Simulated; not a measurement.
# Cl2FH2NSn: Born-Oppenheimer dynamics

What does Cl2FH2NSn do in its first 20 fs with a Langevin thermostat, with the temperature set to 1500 K?

Method: BLYP/def2-SVP; program: unnamed code, Gaussian basis.

### Step 1. The geometry

The structure was relaxed beforehand with PBE0-D4 in a triple-zeta def2 set. Sn takes the def2 core potential; no spin-orbit term is included.

SMILES `[NH2][Sn]([F])([Cl])[Cl]`, 7 atoms, charge 0, spin multiplicity 1.

Atoms are counted from 1 here; the program's logs count them from 0.

Bond lengths: N1–Sn2 1.989 Å, N1–H6 1.013 Å, N1–H7 1.013 Å, Sn2–F3 1.897 Å, Sn2–Cl4 2.295 Å, Sn2–Cl5 2.295 Å. Angles: Sn2–N1–H6 112.4°, Sn2–N1–H7 112.4°, H6–N1–H7 108.7°, N1–Sn2–F3 109.3°, N1–Sn2–Cl4 112.4°, N1–Sn2–Cl5 112.6°, F3–Sn2–Cl4 104.9°, F3–Sn2–Cl5 104.8°, Cl4–Sn2–Cl5 112.2°.

### Step 2. Dynamics

File in.yaml:

```yaml
crystal:
  periodic: [false, false, false]
  atoms:
    - {symbol: N, position_ang: [-0.342702, 0.620896, 1.162296]}
    - {symbol: Sn, position_ang: [0.288305, -0.404703, -0.420699]}
    - {symbol: F, position_ang: [1.573711, -1.684235, 0.134362]}
    - {symbol: Cl, position_ang: [-1.387498, -1.636130, -1.390763]}
    - {symbol: Cl, position_ang: [1.392041, 0.910829, -1.943233]}
    - {symbol: H, position_ang: [-1.338324, 0.517757, 1.316624]}
    - {symbol: H, position_ang: [-0.124333, 1.607586, 1.095713]}
basis:
  gaussian: {orbitals: def2-SVP}
hamiltonian: {xc: {name: BLYP}}
md: {timestep: 1 fs, n_steps: 20, ensemble: nvt_langevin, temperature: 1500, initial_velocities: maxwell_boltzmann, friction: 0.01, seed: 13}
```

The run is started by

```console
$ dft run in.yaml --threads 4 --pin off --events-out ev --progress --plain --max-ram 10444MiB
```

The log of the run:

```text
Functional definition: BLYP
  name "BLYP"
  cite "Becke, Phys. Rev. A 38, 3098 (1988) doi:10.1103/PhysRevA.38.3098"
  cite "Lee, Yang & Parr, Phys. Rev. B 37, 785 (1988) doi:10.1103/PhysRevB.37.785"
  parameter beta = 0.0042
  parameter a = 0.04918
  parameter b = 0.132
  parameter c = 0.2533
  parameter d = 0.349
  exchange = b88_x(beta = beta)
  correlation = lyp_c(a = a, b = b, c = c, d = d)
1117 factors; their error is unknown
mean field evaluation 1: about -35093.8671 eV, gradient 7.6e1 eV
mean field evaluation 2: about -35016.8658 eV, gradient 1.8e2 eV
mean field evaluation 4: about -35104.7266 eV, gradient 1.8e1 eV
mean field evaluation 8: about -35105.5043 eV, gradient 7.2e-2 eV
mean field evaluation 16: about -35105.4539 eV, gradient 2.6e-5 eV
mean field -35105.45391080 eV, -1290.1016358907 hartree, gradient 2.6e-5 eV, S^2 0.000000; 0 other end points of the search recorded, 0 dependent functions left out
the calculation of the forces begins
reference -35105.45424717 eV, -1290.1016482520 hartree; 37, 37 occupied and 63, 63 virtual orbitals, 1117 factors
md step     0: t =     0.00 fs  T =  1285.7 K  F+E_penalty+E_count = -35105.45391080 eV  E_kin = 1.163340 eV  (26 SCF iters)
these checks for a lower state are left out or cut short: starts, cluster_reference, orbital_swaps, neighbouring_geometries, increment
1117 factors; their error is unknown
mean field -35105.44550298 eV, -1290.1013269089 hartree, gradient 2.3e-5 eV, S^2 0.000000; 0 other end points of the search recorded, 0 dependent functions left out
the calculation of the forces begins
reference -35105.44584012 eV, -1290.1013392987 hartree; 37, 37 occupied and 63, 63 virtual orbitals, 1117 factors
md step     1: t =     1.00 fs  T =  1285.9 K  F+E_penalty+E_count = -35105.44550298 eV  E_kin = 1.163465 eV  (29 SCF iters)
these checks for a lower state are left out or cut short: starts, cluster_reference, orbital_swaps, neighbouring_geometries, increment
1117 factors; their error is unknown
mean field -35105.40836776 eV, -1290.0999622149 hartree, gradient 2.6e-5 eV, S^2 0.000000; 0 other end points of the search recorded, 0 dependent functions left out
the calculation of the forces begins
reference -35105.40870529 eV, -1290.0999746188 hartree; 37, 37 occupied and 63, 63 virtual orbitals, 1117 factors
md step     2: t =     2.00 fs  T =  1246.5 K  F+E_penalty+E_count = -35105.40836776 eV  E_kin = 1.127882 eV  (29 SCF iters)
these checks for a lower state are left out or cut short: starts, cluster_reference, orbital_swaps, neighbouring_geometries, increment
1117 factors; their error is unknown
mean field evaluation 32: about -35105.4638 eV, gradient 2.2e0 eV
mean field -35105.42484699 eV, -1290.1005678152 hartree, gradient 5.6e-6 eV, S^2 0.000000; 0 other end points of the search recorded, 0 dependent functions left out
the calculation of the forces begins
reference -35105.42518486 eV, -1290.1005802316 hartree; 37, 37 occupied and 63, 63 virtual orbitals, 1117 factors
md step     3: t =     3.00 fs  T =  1282.8 K  F+E_penalty+E_count = -35105.42484699 eV  E_kin = 1.160691 eV  (30 SCF iters)
these checks for a lower state are left out or cut short: starts, cluster_reference, orbital_swaps, neighbouring_geometries, increment
1117 factors; their error is unknown
mean field -35105.46373842 eV, -1290.1019970489 hartree, gradient 6.0e-6 eV, S^2 0.000000; 0 other end points of the search recorded, 0 dependent functions left out
the calculation of the forces begins
reference -35105.46407672 eV, -1290.1020094813 hartree; 37, 37 occupied and 63, 63 virtual orbitals, 1117 factors
md step     4: t =     4.00 fs  T =  1420.3 K  F+E_penalty+E_count = -35105.46373842 eV  E_kin = 1.285098 eV  (30 SCF iters)
these checks for a lower state are left out or cut short: starts, cluster_reference, orbital_swaps, neighbouring_geometries, increment
1117 factors; their error is unknown
mean field -35105.48170022 eV, -1290.1026571329 hartree, gradient 6.6e-6 eV, S^2 0.000000; 0 other end points of the search recorded, 0 dependent functions left out
the calculation of the forces begins
reference -35105.48203879 eV, -1290.1026695750 hartree; 37, 37 occupied and 63, 63 virtual orbitals, 1117 factors
md step     5: t =     5.00 fs  T =  1370.7 K  F+E_penalty+E_count = -35105.48170022 eV  E_kin = 1.240237 eV  (30 SCF iters)
these checks for a lower state are left out or cut short: starts, cluster_reference, orbital_swaps, neighbouring_geometries, increment
1117 factors; their error is unknown
mean field -35105.44901207 eV, -1290.1014558657 hartree, gradient 6.3e-6 eV, S^2 0.000000; 0 other end points of the search recorded, 0 dependent functions left out
the calculation of the forces begins
reference -35105.44935052 eV, -1290.1014683035 hartree; 37, 37 occupied and 63, 63 virtual orbitals, 1117 factors
md step     6: t =     6.00 fs  T =  1261.1 K  F+E_penalty+E_count = -35105.44901207 eV  E_kin = 1.141078 eV  (31 SCF iters)
these checks for a lower state are left out or cut short: starts, cluster_reference, orbital_swaps, neighbouring_geometries, increment
1117 factors; their error is unknown
mean field evaluation 64: about -35105.3860 eV, gradient 8.3e-4 eV
mean field -35105.38601323 eV, -1290.0991407009 hartree, gradient 6.5e-6 eV, S^2 0.000000; 0 other end points of the search recorded, 0 dependent functions left out
the calculation of the forces begins
reference -35105.38635150 eV, -1290.0991531321 hartree; 37, 37 occupied and 63, 63 virtual orbitals, 1117 factors
md step     7: t =     7.00 fs  T =  1189.5 K  F+E_penalty+E_count = -35105.38601323 eV  E_kin = 1.076300 eV  (31 SCF iters)
these checks for a lower state are left out or cut short: starts, cluster_reference, orbital_swaps, neighbouring_geometries, increment
1117 factors; their error is unknown
mean field -35105.35196688 eV, -1290.0978895206 hartree, gradient 6.8e-6 eV, S^2 0.000000; 0 other end points of the search recorded, 0 dependent functions left out
the calculation of the forces begins
reference -35105.35230514 eV, -1290.0979019513 hartree; 37, 37 occupied and 63, 63 virtual orbitals, 1117 factors
md step     8: t =     8.00 fs  T =  1212.1 K  F+E_penalty+E_count = -35105.35196688 eV  E_kin = 1.096693 eV  (30 SCF iters)
these checks for a lower state are left out or cut short: starts, cluster_reference, orbital_swaps, neighbouring_geometries, increment
1117 factors; their error is unknown
mean field -35105.37724110 eV, -1290.0988183311 hartree, gradient 6.5e-6 eV, S^2 0.000000; 0 other end points of the search recorded, 0 dependent functions left out
the calculation of the forces begins
reference -35105.37757958 eV, -1290.0988307699 hartree; 37, 37 occupied and 63, 63 virtual orbitals, 1117 factors
md step     9: t =     9.00 fs  T =  1222.6 K  F+E_penalty+E_count = -35105.37724110 eV  E_kin = 1.106216 eV  (30 SCF iters)
these checks for a lower state are left out or cut short: starts, cluster_reference, orbital_swaps, neighbouring_geometries, increment
1117 factors; their error is unknown
mean field -35105.41964870 eV, -1290.1003767816 hartree, gradient 5.6e-6 eV, S^2 0.000000; 0 other end points of the search recorded, 0 dependent functions left out
the calculation of the forces begins
reference -35105.41998745 eV, -1290.1003892306 hartree; 37, 37 occupied and 63, 63 virtual orbitals, 1117 factors
md step    10: t =    10.00 fs  T =  1251.9 K  F+E_penalty+E_count = -35105.41964870 eV  E_kin = 1.132784 eV  (30 SCF iters)
these checks for a lower state are left out or cut short: starts, cluster_reference, orbital_swaps, neighbouring_geometries, increment
1117 factors; their error is unknown
mean field -35105.40434002 eV, -1290.0998141981 hartree, gradient 5.9e-6 eV, S^2 0.000000; 0 other end points of the search recorded, 0 dependent functions left out
the calculation of the forces begins
reference -35105.40467878 eV, -1290.0998266472 hartree; 37, 37 occupied and 63, 63 virtual orbitals, 1117 factors
md step    11: t =    11.00 fs  T =  1319.9 K  F+E_penalty+E_count = -35105.40434002 eV  E_kin = 1.194227 eV  (30 SCF iters)
these checks for a lower state are left out or cut short: starts, cluster_reference, orbital_swaps, neighbouring_geometries, increment
1117 factors; their error is unknown
mean field evaluation 96: about -35105.3885 eV, gradient 1.1e-2 eV
mean field -35105.33654896 eV, -1290.0973229225 hartree, gradient 8.1e-6 eV, S^2 0.000000; 0 other end points of the search recorded, 0 dependent functions left out
the calculation of the forces begins
reference -35105.33688763 eV, -1290.0973353683 hartree; 37, 37 occupied and 63, 63 virtual orbitals, 1117 factors
md step    12: t =    12.00 fs  T =  1366.4 K  F+E_penalty+E_count = -35105.33654896 eV  E_kin = 1.236334 eV  (31 SCF iters)
these checks for a lower state are left out or cut short: starts, cluster_reference, orbital_swaps, neighbouring_geometries, increment
1117 factors; their error is unknown
mean field -35105.28956457 eV, -1290.0955962782 hartree, gradient 9.0e-6 eV, S^2 0.000000; 0 other end points of the search recorded, 0 dependent functions left out
the calculation of the forces begins
reference -35105.28990347 eV, -1290.0956087324 hartree; 37, 37 occupied and 63, 63 virtual orbitals, 1117 factors
md step    13: t =    13.00 fs  T =  1301.9 K  F+E_penalty+E_count = -35105.28956457 eV  E_kin = 1.178015 eV  (30 SCF iters)
these checks for a lower state are left out or cut short: starts, cluster_reference, orbital_swaps, neighbouring_geometries, increment
1117 factors; their error is unknown
mean field -35105.27521563 eV, -1290.0950689643 hartree, gradient 9.3e-6 eV, S^2 0.000000; 0 other end points of the search recorded, 0 dependent functions left out
the calculation of the forces begins
reference -35105.27555511 eV, -1290.0950814400 hartree; 37, 37 occupied and 63, 63 virtual orbitals, 1117 factors
md step    14: t =    14.00 fs  T =  1402.1 K  F+E_penalty+E_count = -35105.27521563 eV  E_kin = 1.268667 eV  (30 SCF iters)
these checks for a lower state are left out or cut short: starts, cluster_reference, orbital_swaps, neighbouring_geometries, increment
1117 factors; their error is unknown
mean field -35105.26863153 eV, -1290.0948270031 hartree, gradient 1.1e-5 eV, S^2 0.000000; 0 other end points of the search recorded, 0 dependent functions left out
the calculation of the forces begins
reference -35105.26897185 eV, -1290.0948395095 hartree; 37, 37 occupied and 63, 63 virtual orbitals, 1117 factors
md step    15: t =    15.00 fs  T =  1395.6 K  F+E_penalty+E_count = -35105.26863153 eV  E_kin = 1.262749 eV  (30 SCF iters)
these checks for a lower state are left out or cut short: starts, cluster_reference, orbital_swaps, neighbouring_geometries, increment
1117 factors; their error is unknown
mean field evaluation 128: about -35105.2399 eV, gradient 9.6e-6 eV
mean field -35105.23985903 eV, -1290.0937696331 hartree, gradient 9.6e-6 eV, S^2 0.000000; 0 other end points of the search recorded, 0 dependent functions left out
the calculation of the forces begins
reference -35105.24020016 eV, -1290.0937821694 hartree; 37, 37 occupied and 63, 63 virtual orbitals, 1117 factors
md step    16: t =    16.00 fs  T =  1327.0 K  F+E_penalty+E_count = -35105.23985903 eV  E_kin = 1.200676 eV  (31 SCF iters)
these checks for a lower state are left out or cut short: starts, cluster_reference, orbital_swaps, neighbouring_geometries, increment
1117 factors; their error is unknown
mean field -35105.17049679 eV, -1290.0912206178 hartree, gradient 8.4e-6 eV, S^2 0.000000; 0 other end points of the search recorded, 0 dependent functions left out
the calculation of the forces begins
reference -35105.17083852 eV, -1290.0912331763 hartree; 37, 37 occupied and 63, 63 virtual orbitals, 1117 factors
1117 factors; their error is unknown
mean field -35105.17049679 eV, -1290.0912206178 hartree, gradient 9.2e-6 eV, S^2 0.000000; 1 other end points of the search recorded, 0 dependent functions left out
the calculation of the forces begins
reference -35105.17083852 eV, -1290.0912331763 hartree; 37, 37 occupied and 63, 63 virtual orbitals, 1117 factors
md step    17: t =    17.00 fs  T =  1428.5 K  F+E_penalty+E_count = -35105.17049679 eV  E_kin = 1.292512 eV  (30 SCF iters)
these checks for a lower state are left out or cut short: starts, cluster_reference, orbital_swaps, neighbouring_geometries, increment
1117 factors; their error is unknown
mean field evaluation 160: about -35105.1069 eV, gradient 1.4e-1 eV
mean field -35105.10693857 eV, -1290.0888848962 hartree, gradient 1.2e-5 eV, S^2 0.000000; 0 other end points of the search recorded, 0 dependent functions left out
the calculation of the forces begins
reference -35105.10728093 eV, -1290.0888974779 hartree; 37, 37 occupied and 63, 63 virtual orbitals, 1117 factors
md step    18: t =    18.00 fs  T =  1341.5 K  F+E_penalty+E_count = -35105.10693857 eV  E_kin = 1.213844 eV  (31 SCF iters)
these checks for a lower state are left out or cut short: starts, cluster_reference, orbital_swaps, neighbouring_geometries, increment
1117 factors; their error is unknown
mean field -35105.08421072 eV, -1290.0880496631 hartree, gradient 1.1e-5 eV, S^2 0.000000; 0 other end points of the search recorded, 0 dependent functions left out
the calculation of the forces begins
reference -35105.08455401 eV, -1290.0880622789 hartree; 37, 37 occupied and 63, 63 virtual orbitals, 1117 factors
md step    19: t =    19.00 fs  T =  1480.6 K  F+E_penalty+E_count = -35105.08421072 eV  E_kin = 1.339668 eV  (31 SCF iters)
these checks for a lower state are left out or cut short: starts, cluster_reference, orbital_swaps, neighbouring_geometries, increment
1117 factors; their error is unknown
mean field -35105.07560638 eV, -1290.0877334594 hartree, gradient 1.2e-5 eV, S^2 0.000000; 0 other end points of the search recorded, 0 dependent functions left out
the calculation of the forces begins
reference -35105.07595103 eV, -1290.0877461251 hartree; 37, 37 occupied and 63, 63 virtual orbitals, 1117 factors
1117 factors; their error is unknown
mean field evaluation 192: about -35105.0756 eV, gradient 1.3e-1 eV
mean field -35105.07560638 eV, -1290.0877334594 hartree, gradient 1.2e-5 eV, S^2 0.000000; 1 other end points of the search recorded, 0 dependent functions left out
the calculation of the forces begins
reference -35105.07595103 eV, -1290.0877461251 hartree; 37, 37 occupied and 63, 63 virtual orbitals, 1117 factors
md step    20: t =    20.00 fs  T =  1432.1 K  F+E_penalty+E_count = -35105.07560638 eV  E_kin = 1.295781 eV  (29 SCF iters)
Total energy: -35105.07595103 eV, -1290.0877461251 hartree
Atom 0 at    -0.685894     0.755171     1.213990 Å, force     1.139780    -2.012068    -0.433319 eV/Å
Atom 1 at     0.339610    -0.453887    -0.337711 Å, force     0.769699     1.817635    -0.580780 eV/Å
Atom 2 at     1.694353    -1.735760     0.281580 Å, force    -0.252159     0.219146    -0.020605 eV/Å
Atom 3 at    -1.398583    -1.667164    -1.408303 Å, force    -0.009876    -0.153279    -0.009482 eV/Å
Atom 4 at     1.536610     1.094261    -2.107470 Å, force    -0.816465    -1.122804     1.299810 eV/Å
Atom 5 at    -1.568893     0.326650     0.915063 Å, force    -0.870123     0.140548     0.269995 eV/Å
Atom 6 at    -0.705389     1.680612     0.809424 Å, force     0.039144     1.110822    -0.525617 eV/Å
Dipole moment:    -0.503255     0.262089     0.198596 e Å
```

It took 23 s on 4 threads of Arm Neoverse V1, shared host.

### Step 3. Frames and traces

Step by step, with energies from the first frame:

| time (fs) | T (K) | potential (meV) | Sn2–Cl5 (Å) |
| --- | --- | --- | --- |
| 0.0 | 1286 | 0.0 | 2.295 |
| 1.0 | 1286 | 8.4 | 2.311 |
| 2.0 | 1247 | 45.5 | 2.328 |
| 3.0 | 1283 | 29.1 | 2.347 |
| 4.0 | 1420 | -9.8 | 2.366 |
| 5.0 | 1371 | -27.8 | 2.385 |
| 6.0 | 1261 | 4.9 | 2.404 |
| 7.0 | 1190 | 67.9 | 2.423 |
| 8.0 | 1212 | 101.9 | 2.442 |
| 9.0 | 1223 | 76.7 | 2.461 |
| 10.0 | 1252 | 34.3 | 2.479 |
| 11.0 | 1320 | 49.6 | 2.496 |
| 12.0 | 1366 | 117.4 | 2.514 |
| 13.0 | 1302 | 164.3 | 2.531 |
| 14.0 | 1402 | 178.7 | 2.546 |
| 15.0 | 1396 | 185.3 | 2.562 |
| 16.0 | 1327 | 214.1 | 2.577 |
| 17.0 | 1428 | 283.4 | 2.593 |
| 18.0 | 1342 | 347.0 | 2.608 |
| 19.0 | 1481 | 369.7 | 2.623 |
| 20.0 | 1432 | 378.3 | 2.638 |

Positions (Å) and forces (eV/Å) at 20.0 fs:

```xyz
7

N    -0.686    0.755    1.214    1.140   -2.012   -0.433
Sn    0.340   -0.454   -0.338    0.770    1.818   -0.581
F     1.694   -1.736    0.282   -0.252    0.219   -0.021
Cl   -1.399   -1.667   -1.408   -0.010   -0.153   -0.009
Cl    1.537    1.094   -2.107   -0.816   -1.123    1.300
H    -1.569    0.327    0.915   -0.870    0.141    0.270
H    -0.705    1.681    0.809    0.039    1.111   -0.526
```

### Step 4. Outcome

| quantity | value |
| --- | --- |
| length | 20 steps of 1.0 fs |
| temperature, first and last frame | 1286, 1432 K |
| temperature, second half | mean 1368 K, from 1252 to 1481 K |
| swing of the potential | 406 meV |
| range of Sn2–Cl5 | 2.295 to 2.638 Å |

**Reading.** The first value differs from the one set because the log counts other degrees of freedom than the draw of velocities did. Sn2–Cl5 swings most, by 0.34 Å; no bond breaks. A run of 20 fs gives no averages.
